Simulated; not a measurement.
# TiO: energy against volume

The task, for TiO: follow the energy without spin against volume.

Program: an electronic-structure code. Level of theory: DFT r2SCAN, scalar-relativistic, plane waves, PAW. These are calculated values, not measurements.

1 further run of the same task is left out (set aside as unsound or not needed). Runs told in other sessions of the task aren't counted.

## Step 1: Starting point

Symmetry: Pm-3m, No. 221, cubic system. Conventional cell: a = 4.087 Å, b = 4.087 Å, c = 4.087 Å, α = 90.00°, β = 90.00°, γ = 90.00°. Ti (site symmetry 4/mmm) has 4 O at 2.04 Å in its first shell of neighbours. O (site symmetry 4/mmm) is surrounded by 4 Ti at 2.04 Å.

Structure file:

```cif
data_structure
_symmetry_space_group_name_H-M 'P 1'
_symmetry_Int_Tables_number 1
_cell_length_a 4.0867
_cell_length_b 4.0867
_cell_length_c 4.0867
_cell_angle_alpha 90.000
_cell_angle_beta 90.000
_cell_angle_gamma 90.000
_cell_volume 68.25
loop_
_atom_site_label
_atom_site_type_symbol
_atom_site_fract_x
_atom_site_fract_y
_atom_site_fract_z
_atom_site_occupancy
Ti1 Ti 0.50000 0.50000 0.00000 1
Ti2 Ti 0.00000 0.50000 0.50000 1
Ti3 Ti 0.50000 0.00000 0.50000 1
O1 O 0.00000 0.50000 0.00000 1
O2 O 0.50000 0.00000 0.00000 1
O3 O 0.00000 0.00000 0.50000 1
```

The structure comes from the Materials Project (structure only); it is used as listed.

## Step 2: The base input

input.yaml

```yaml
crystal:
  lattice:
    - [4.086668, 0.0, 0.0]
    - [0.0, 4.086668, 0.0]
    - [0.0, 0.0, 4.086668]
  atoms:
    - { symbol: Ti, position: [0.5, 0.5, 0.0], spin: 0.22 }
    - { symbol: Ti, position: [0.0, 0.5, 0.5], spin: 0.22 }
    - { symbol: Ti, position: [0.5, 0.0, 0.5], spin: 0.22 }
    - { symbol: O, position: [0.0, 0.5, 0.0] }
    - { symbol: O, position: [0.5, 0.0, 0.0] }
    - { symbol: O, position: [0.0, 0.0, 0.5] }
basis:
  ecutwfc: 500
kpoints:
  mp_grid: { grid: [10, 10, 10] }
hamiltonian:
  xc: r2scan
scf:
  occupations: { method: gaussian, width: 0.1 }
output:
  forces: true
  stress: true
  eigenvalues: true
  populations: true
  write_density: true
  write_potential: true
  elf: true
  volumetric_format: npy
magnetization:
  spin_polarized: true
```

Its results, from an earlier run: -1537.8417 eV/atom at zero smearing, pressure -4.34 GPa, largest force 0.000 eV/Å, no gap on the mesh, site moments Ti +0.26 (×3) μB, in 20 SCF cycles and 2.3 min.

## Step 3: V/V0 = 0.8, start: no spin polarisation

input.yaml

```yaml
crystal:
  lattice:
    - [3.7937265111, 0.0, 0.0]
    - [0.0, 3.7937265111, 0.0]
    - [0.0, 0.0, 3.7937265111]
  atoms:
    - { symbol: Ti, position: [0.5, 0.5, 0.0] }
    - { symbol: Ti, position: [0.0, 0.5, 0.5] }
    - { symbol: Ti, position: [0.5, 0.0, 0.5] }
    - { symbol: O, position: [0.0, 0.5, 0.0] }
    - { symbol: O, position: [0.5, 0.0, 0.0] }
    - { symbol: O, position: [0.0, 0.0, 0.5] }
basis:
  ecutwfc: 500
kpoints:
  mp_grid: { grid: [10, 10, 10] }
hamiltonian:
  xc: r2scan
scf:
  occupations: { method: gaussian, width: 0.1 }
  lower_state_search: "off"
output:
  forces: true
  stress: true
  eigenvalues: true
```

The run is started by

```console
$ dft run input.yaml --threads 1 --pin off --max-ram 2560MiB --backend cpu --events-out ev --progress --plain --runs-dir out
```

Output, cut to the lines that bear on the results:

```text
Warning: RAYON_NUM_THREADS=1 ignored (pool sized by the plan → 1); use --threads N
[...]
Pseudopotentials: kind: paw
Pseudopotential: Ti, paw, valence charge 12, recommended cutoff 500 eV (meta_gga), Ti.paw
Pseudopotential: O, paw, valence charge 6, recommended cutoff 500 eV (meta_gga), O.paw
Functional definition: r2SCAN
[...]
Crystal: 6 atoms, lattice volume = 54.601 Å³
Basis set: ecut = 500 eV, 1357 PW (Γ), exchange–correlation on 120×120×120 points (64 copies of the dense FFT grid, shifted against one another)
Bands: 33, of which v1, the nominal top of the filled ones, is band 27 counted from 1 (26 counted from 0)
Symmetry: 48 space group operations
Space group: Pm-3m (ITA 221), of the structure as read, at distance tolerance 3.8e-5 Å
k-points: 56 of 1000
[...]
SCF iter   1: F=-9224.777028 eV  HF=-9224.613527 eV  |F-HF|=1.64e-1  |Δ(HF+E_count)|=         —  Δρ=1.79e-2  dr2=1.84e-1  dr2_τ=4.85e-1  ethr=1.77e-3  ⟨swp⟩=5.0  Hψ=7727  notcnv=0  defer=2
[...]
SCF iter   7: F=-9224.892073 eV  HF=-9224.892073 eV  |F-HF|=1.47e-9  |Δ(HF+E_count)|=   1.55e-6  Δρ=5.11e-6  dr2=1.14e-8  dr2_τ=1.22e-9  ethr=1.85e-10  ⟨swp⟩=10.4  Hψ=7830  notcnv=0
[...]
SCF converged after 7 iterations
Free energy (F): -9224.892073 eV
[...]
E sigma→0 (E₀):  -9224.882590 eV
Entropy (-TS):   -0.018967 eV (-3.161 meV/atom)
Fermi energy:    17.013326 eV
[...]
--- Forces (eV/Å), atoms counted from 1 ---
  atom   1  Ti     0.00000000    -0.00000000     0.00000000
  atom   2  Ti     0.00000000    -0.00000000     0.00000000
  atom   3  Ti    -0.00000000     0.00000000     0.00000000
  atom   4  O      0.00000000    -0.00000000     0.00000000
  atom   5  O      0.00000000    -0.00000000     0.00000000
  atom   6  O      0.00000000     0.00000000     0.00000000
[...]
--- Stress (GPa, compression-positive) ---
       68.227436      -0.000000       0.000000
       -0.000000      68.227436       0.000000
        0.000000       0.000000      68.227436
  P = ⅓ Tr σ = 68.2274 GPa (682.274 kbar)
--- Band table (eV; the first three rows and the last of 56) ---
[...]
```

It took 27 s on 1 thread of Intel Xeon at 2.50GHz (Skylake/Cascade Lake), shared host; peak memory 0.53 GiB.

This run gives -1537.4804 eV/atom at zero smearing, pressure 68.23 GPa and no gap on the mesh.

## Step 4: V/V0 = 0.86, start: no spin polarisation

input.yaml, as its differences from that of step 3:

```diff
@@ -2,5 +2,5 @@
   lattice:
-    - [3.7937265111, 0.0, 0.0]
-    - [0.0, 3.7937265111, 0.0]
-    - [0.0, 0.0, 3.7937265111]
+    - [3.8862927068, 0.0, 0.0]
+    - [0.0, 3.8862927068, 0.0]
+    - [0.0, 0.0, 3.8862927068]
   atoms:
```

The run is started by

```console
$ dft run input.yaml --threads 1 --pin off --max-ram 2560MiB --backend cpu --events-out ev --progress --plain --runs-dir out
```

Output, cut to the lines that bear on the results:

```text
Warning: RAYON_NUM_THREADS=1 ignored (pool sized by the plan → 1); use --threads N
[...]
Pseudopotentials: kind: paw
Pseudopotential: Ti, paw, valence charge 12, recommended cutoff 500 eV (meta_gga), Ti.paw
Pseudopotential: O, paw, valence charge 6, recommended cutoff 500 eV (meta_gga), O.paw
Functional definition: r2SCAN
[...]
Crystal: 6 atoms, lattice volume = 58.696 Å³
Basis set: ecut = 500 eV, 1503 PW (Γ), exchange–correlation on 120×120×120 points (64 copies of the dense FFT grid, shifted against one another)
Bands: 33, of which v1, the nominal top of the filled ones, is band 27 counted from 1 (26 counted from 0)
Symmetry: 48 space group operations
Space group: Pm-3m (ITA 221), of the structure as read, at distance tolerance 3.9e-5 Å
k-points: 56 of 1000
[...]
SCF converged after 7 iterations
Free energy (F): -9226.221844 eV
[...]
E sigma→0 (E₀):  -9226.210750 eV
Entropy (-TS):   -0.022186 eV (-3.698 meV/atom)
Fermi energy:    15.588933 eV
[...]
--- Forces (eV/Å), atoms counted from 1 ---
  atom   1  Ti     0.00000000     0.00000000     0.00000000
  atom   2  Ti     0.00000000    -0.00000000    -0.00000000
  atom   3  Ti     0.00000000    -0.00000000    -0.00000000
  atom   4  O      0.00000000    -0.00000000    -0.00000000
  atom   5  O      0.00000000     0.00000000     0.00000000
  atom   6  O      0.00000000     0.00000000     0.00000000
[...]
--- Stress (GPa, compression-positive) ---
       37.570432      -0.000000       0.000000
       -0.000000      37.570432       0.000000
        0.000000       0.000000      37.570432
  P = ⅓ Tr σ = 37.5704 GPa (375.704 kbar)
--- Band table (eV; the first three rows and the last of 56) ---
[...]
```

It took 33 s on 1 thread of Intel Xeon at 2.50GHz (Skylake/Cascade Lake), shared host; peak memory 0.53 GiB.

This run gives -1537.7018 eV/atom at zero smearing, pressure 37.57 GPa and no gap on the mesh.

## Step 5: V/V0 = 0.92, start: no spin polarisation

input.yaml, as its differences from that of step 4:

```diff
@@ -2,5 +2,5 @@
   lattice:
-    - [3.8862927068, 0.0, 0.0]
-    - [0.0, 3.8862927068, 0.0]
-    - [0.0, 0.0, 3.8862927068]
+    - [3.9746476333, 0.0, 0.0]
+    - [0.0, 3.9746476333, 0.0]
+    - [0.0, 0.0, 3.9746476333]
   atoms:
```

The run is started by

```console
$ dft run input.yaml --threads 1 --pin off --max-ram 2560MiB --backend cpu --events-out ev --progress --plain --runs-dir out
```

Output, cut to the lines that bear on the results:

```text
[...]
SCF converged after 7 iterations
Free energy (F): -9226.885435 eV
[...]
E sigma→0 (E₀):  -9226.873711 eV
Entropy (-TS):   -0.023449 eV (-3.908 meV/atom)
Fermi energy:    14.332115 eV
[...]
--- Forces (eV/Å), atoms counted from 1 ---
  atom   1  Ti     0.00000000     0.00000000     0.00000000
  atom   2  Ti     0.00000000    -0.00000000    -0.00000000
  atom   3  Ti     0.00000000    -0.00000000    -0.00000000
  atom   4  O      0.00000000     0.00000000    -0.00000000
  atom   5  O      0.00000000    -0.00000000     0.00000000
  atom   6  O      0.00000000    -0.00000000     0.00000000
[...]
--- Stress (GPa, compression-positive) ---
       15.523254      -0.000000       0.000000
       -0.000000      15.523254       0.000000
        0.000000       0.000000      15.523254
  P = ⅓ Tr σ = 15.5233 GPa (155.233 kbar)
--- Band table (eV; the first three rows and the last of 56) ---
[...]
```

Wall time 28 s (1 thread of Intel Xeon at 2.50GHz (Skylake/Cascade Lake), shared host); peak memory 0.54 GiB.

Result: -1537.8123 eV/atom at zero smearing, pressure 15.52 GPa and no gap on the mesh.

## Step 6: V/V0 = 0.96, start: no spin polarisation

input.yaml, as its differences from that of step 5:

```diff
@@ -2,5 +2,5 @@
   lattice:
-    - [3.9746476333, 0.0, 0.0]
-    - [0.0, 3.9746476333, 0.0]
-    - [0.0, 0.0, 3.9746476333]
+    - [4.0314359862, 0.0, 0.0]
+    - [0.0, 4.0314359862, 0.0]
+    - [0.0, 0.0, 4.0314359862]
   atoms:
```

The run is started by

```console
$ dft run input.yaml --threads 1 --pin off --max-ram 2560MiB --backend cpu --events-out ev --progress --plain --runs-dir out
```

Output, cut to the lines that bear on the results:

```text
Warning: RAYON_NUM_THREADS=1 ignored (pool sized by the plan → 1); use --threads N
[...]
Pseudopotentials: kind: paw
Pseudopotential: Ti, paw, valence charge 12, recommended cutoff 500 eV (meta_gga), Ti.paw
Pseudopotential: O, paw, valence charge 6, recommended cutoff 500 eV (meta_gga), O.paw
Functional definition: r2SCAN
[...]
Crystal: 6 atoms, lattice volume = 65.521 Å³
Basis set: ecut = 500 eV, 1743 PW (Γ), exchange–correlation on 120×120×120 points (64 copies of the dense FFT grid, shifted against one another)
Bands: 33, of which v1, the nominal top of the filled ones, is band 27 counted from 1 (26 counted from 0)
Symmetry: 48 space group operations
Space group: Pm-3m (ITA 221), of the structure as read, at distance tolerance 4.0e-5 Å
k-points: 56 of 1000
[...]
SCF iter   1: F=-9226.808478 eV  HF=-9226.928311 eV  |F-HF|=1.20e-1  |Δ(HF+E_count)|=         —  Δρ=2.18e-2  dr2=3.75e-1  dr2_τ=3.14e-1  ethr=1.77e-3  ⟨swp⟩=4.5  Hψ=7606  notcnv=0
[...]
SCF iter   7: F=-9227.050729 eV  HF=-9227.050729 eV  |F-HF|=9.33e-9  |Δ(HF+E_count)|=   2.88e-6  Δρ=1.29e-5  dr2=8.79e-8  dr2_τ=3.74e-9  ethr=1.85e-10  ⟨swp⟩=8.2  Hψ=8914  notcnv=0
[...]
SCF converged after 7 iterations
Free energy (F): -9227.050729 eV
[...]
E sigma→0 (E₀):  -9227.038432 eV
Entropy (-TS):   -0.024593 eV (-4.099 meV/atom)
Fermi energy:    13.577903 eV
[...]
--- Forces (eV/Å), atoms counted from 1 ---
  atom   1  Ti     0.00000000     0.00000000    -0.00000000
  atom   2  Ti     0.00000000    -0.00000000    -0.00000000
  atom   3  Ti     0.00000000    -0.00000000     0.00000000
  atom   4  O     -0.00000000     0.00000000     0.00000000
  atom   5  O      0.00000000     0.00000000    -0.00000000
  atom   6  O      0.00000000    -0.00000000    -0.00000000
[...]
--- Stress (GPa, compression-positive) ---
        4.279593      -0.000000      -0.000000
       -0.000000       4.279593       0.000000
        0.000000       0.000000       4.279593
  P = ⅓ Tr σ = 4.2796 GPa (42.796 kbar)
--- Band table (eV; the first three rows and the last of 56) ---
[...]
```

It took 27 s on 1 thread of Intel Xeon at 2.50GHz (Skylake/Cascade Lake), shared host; peak memory 0.53 GiB.

Read-out: -1537.8397 eV/atom at zero smearing, pressure 4.28 GPa and no gap on the mesh.

## Step 7: V/V0 = 1.04, start: no spin polarisation

input.yaml, as its differences from that of step 6:

```diff
@@ -2,5 +2,5 @@
   lattice:
-    - [4.0314359862, 0.0, 0.0]
-    - [0.0, 4.0314359862, 0.0]
-    - [0.0, 0.0, 4.0314359862]
+    - [4.1404461145, 0.0, 0.0]
+    - [0.0, 4.1404461145, 0.0]
+    - [0.0, 0.0, 4.1404461145]
   atoms:
```

The run is started by

```console
$ dft run input.yaml --threads 1 --pin off --max-ram 2560MiB --backend cpu --events-out ev --progress --plain --runs-dir out
```

Output, cut to the lines that bear on the results:

```text
[...]
SCF converged after 7 iterations
Free energy (F): -9226.897463 eV
[...]
E sigma→0 (E₀):  -9226.883350 eV
Entropy (-TS):   -0.028226 eV (-4.704 meV/atom)
Fermi energy:    12.229200 eV
[...]
--- Forces (eV/Å), atoms counted from 1 ---
  atom   1  Ti     0.00000000     0.00000000    -0.00000000
  atom   2  Ti     0.00000000    -0.00000000    -0.00000000
  atom   3  Ti     0.00000000    -0.00000000     0.00000000
  atom   4  O      0.00000000    -0.00000000    -0.00000000
  atom   5  O     -0.00000000    -0.00000000     0.00000000
  atom   6  O      0.00000000     0.00000000    -0.00000000
[...]
--- Stress (GPa, compression-positive) ---
      -12.102797      -0.000000       0.000000
       -0.000000     -12.102797       0.000000
        0.000000       0.000000     -12.102797
  P = ⅓ Tr σ = -12.1028 GPa (-121.028 kbar)
--- Band table (eV; the first three rows and the last of 56) ---
[...]
```

It took 25 s on 1 thread of Intel Xeon at 2.50GHz (Skylake/Cascade Lake), shared host; peak memory 0.58 GiB.

Read-out: -1537.8139 eV/atom at zero smearing, pressure -12.10 GPa and no gap on the mesh.

## Step 8: V/V0 = 1.1, start: no spin polarisation

input.yaml, as its differences from that of step 7:

```diff
@@ -2,5 +2,5 @@
   lattice:
-    - [4.1404461145, 0.0, 0.0]
-    - [0.0, 4.1404461145, 0.0]
-    - [0.0, 0.0, 4.1404461145]
+    - [4.2185861149, 0.0, 0.0]
+    - [0.0, 4.2185861149, 0.0]
+    - [0.0, 0.0, 4.2185861149]
   atoms:
```

The run is started by

```console
$ dft run input.yaml --threads 1 --pin off --max-ram 2560MiB --backend cpu --events-out ev --progress --plain --runs-dir out
```

Output, cut to the lines that bear on the results:

```text
Warning: RAYON_NUM_THREADS=1 ignored (pool sized by the plan → 1); use --threads N
[...]
Pseudopotentials: kind: paw
Pseudopotential: Ti, paw, valence charge 12, recommended cutoff 500 eV (meta_gga), Ti.paw
Pseudopotential: O, paw, valence charge 6, recommended cutoff 500 eV (meta_gga), O.paw
Functional definition: r2SCAN
[...]
Crystal: 6 atoms, lattice volume = 75.076 Å³
Basis set: ecut = 500 eV, 1935 PW (Γ), exchange–correlation on 128×128×128 points (64 copies of the dense FFT grid, shifted against one another)
Bands: 33, of which v1, the nominal top of the filled ones, is band 27 counted from 1 (26 counted from 0)
Symmetry: 48 space group operations
Space group: Pm-3m (ITA 221), of the structure as read, at distance tolerance 4.2e-5 Å
k-points: 56 of 1000
[...]
SCF iter   1: F=-9226.064549 eV  HF=-9226.454534 eV  |F-HF|=3.90e-1  |Δ(HF+E_count)|=         —  Δρ=2.52e-2  dr2=6.10e-1  dr2_τ=2.58e-1  ethr=1.77e-3  ⟨swp⟩=4.5  Hψ=7499  notcnv=0
[...]
SCF iter   7: F=-9226.474962 eV  HF=-9226.474962 eV  |F-HF|=1.51e-7  |Δ(HF+E_count)|=   2.69e-6  Δρ=1.18e-5  dr2=7.89e-8  dr2_τ=1.42e-9  ethr=1.85e-10  ⟨swp⟩=8.2  Hψ=9201  notcnv=0
[...]
SCF converged after 7 iterations
Free energy (F): -9226.474962 eV
[...]
E sigma→0 (E₀):  -9226.459760 eV
Entropy (-TS):   -0.030403 eV (-5.067 meV/atom)
Fermi energy:    11.335180 eV
[...]
--- Forces (eV/Å), atoms counted from 1 ---
  atom   1  Ti     0.00000000    -0.00000000     0.00000000
  atom   2  Ti     0.00000000    -0.00000000    -0.00000000
  atom   3  Ti     0.00000000    -0.00000000     0.00000000
  atom   4  O      0.00000000    -0.00000000    -0.00000000
  atom   5  O      0.00000000    -0.00000000     0.00000000
  atom   6  O      0.00000000     0.00000000    -0.00000000
[...]
--- Stress (GPa, compression-positive) ---
      -20.505432      -0.000000       0.000000
       -0.000000     -20.505432       0.000000
        0.000000       0.000000     -20.505432
  P = ⅓ Tr σ = -20.5054 GPa (-205.054 kbar)
--- Band table (eV; the first three rows and the last of 56) ---
[...]
```

Run time: 28 s. Hardware: 1 thread of Intel Xeon at 2.50GHz (Skylake/Cascade Lake), shared host; peak memory 0.59 GiB.

Read-out: -1537.7433 eV/atom at zero smearing, pressure -20.51 GPa and no gap on the mesh.

## Step 9: V/V0 = 1.18, start: no spin polarisation

input.yaml, as its differences from that of step 8:

```diff
@@ -2,5 +2,5 @@
   lattice:
-    - [4.2185861149, 0.0, 0.0]
-    - [0.0, 4.2185861149, 0.0]
-    - [0.0, 0.0, 4.2185861149]
+    - [4.3184711865, 0.0, 0.0]
+    - [0.0, 4.3184711865, 0.0]
+    - [0.0, 0.0, 4.3184711865]
   atoms:
```

The run is started by

```console
$ dft run input.yaml --threads 1 --pin off --max-ram 2560MiB --backend cpu --events-out ev --progress --plain --runs-dir out
```

Output, cut to the lines that bear on the results:

```text
[...]
SCF converged after 8 iterations
Free energy (F): -9225.635865 eV
[...]
E sigma→0 (E₀):  -9225.619473 eV
Entropy (-TS):   -0.032782 eV (-5.464 meV/atom)
Fermi energy:    10.273898 eV
[...]
--- Forces (eV/Å), atoms counted from 1 ---
  atom   1  Ti     0.00000000    -0.00000000     0.00000000
  atom   2  Ti     0.00000000     0.00000000    -0.00000000
  atom   3  Ti    -0.00000000    -0.00000000    -0.00000000
  atom   4  O      0.00000000     0.00000000    -0.00000000
  atom   5  O      0.00000000    -0.00000000     0.00000000
  atom   6  O      0.00000000     0.00000000     0.00000000
[...]
--- Stress (GPa, compression-positive) ---
      -28.169644      -0.000000       0.000000
        0.000000     -28.169644       0.000000
        0.000000       0.000000     -28.169644
  P = ⅓ Tr σ = -28.1696 GPa (-281.696 kbar)
--- Band table (eV; the first three rows and the last of 56) ---
[...]
```

Run time: 30 s. Hardware: 1 thread of Intel Xeon at 2.50GHz (Skylake/Cascade Lake), shared host; peak memory 0.59 GiB.

Read-out: -1537.6032 eV/atom at zero smearing, pressure -28.17 GPa and no gap on the mesh.

## Step 10: Summary: the volume

The cell is scaled evenly at fixed fractional positions; V0 is the volume of the base cell. Start: no spin polarisation.

| V/V0 | energy above the lowest (meV/atom) | pressure (GPa) |
| --- | --- | --- |
| 0.80 | 359 | 68.2 |
| 0.86 | 138 | 37.6 |
| 0.92 | 27.5 | 15.5 |
| 0.96 | 0.00 | 4.3 |
| 1.00 | 1.34 | -4.8 |
| 1.04 | 25.8 | -12.1 |
| 1.10 | 96.4 | -20.5 |
| 1.18 | 236 | -28.2 |

## Step 11: Outcome

```
                                  quantity        value
lowest point, start “no spin polarisation”  V/V0 = 0.96
```

**Reading.** For the start “no spin polarisation” the lowest point lies at V/V0 = 0.96. The pressure passes through zero near V/V0 = 0.979, about 11.13 Å³/atom. The base cell is magnetic, so this curve without spin is not the ground state's. Spin polarisation is off in the runs that give these values; a magnetic solution could lie lower.
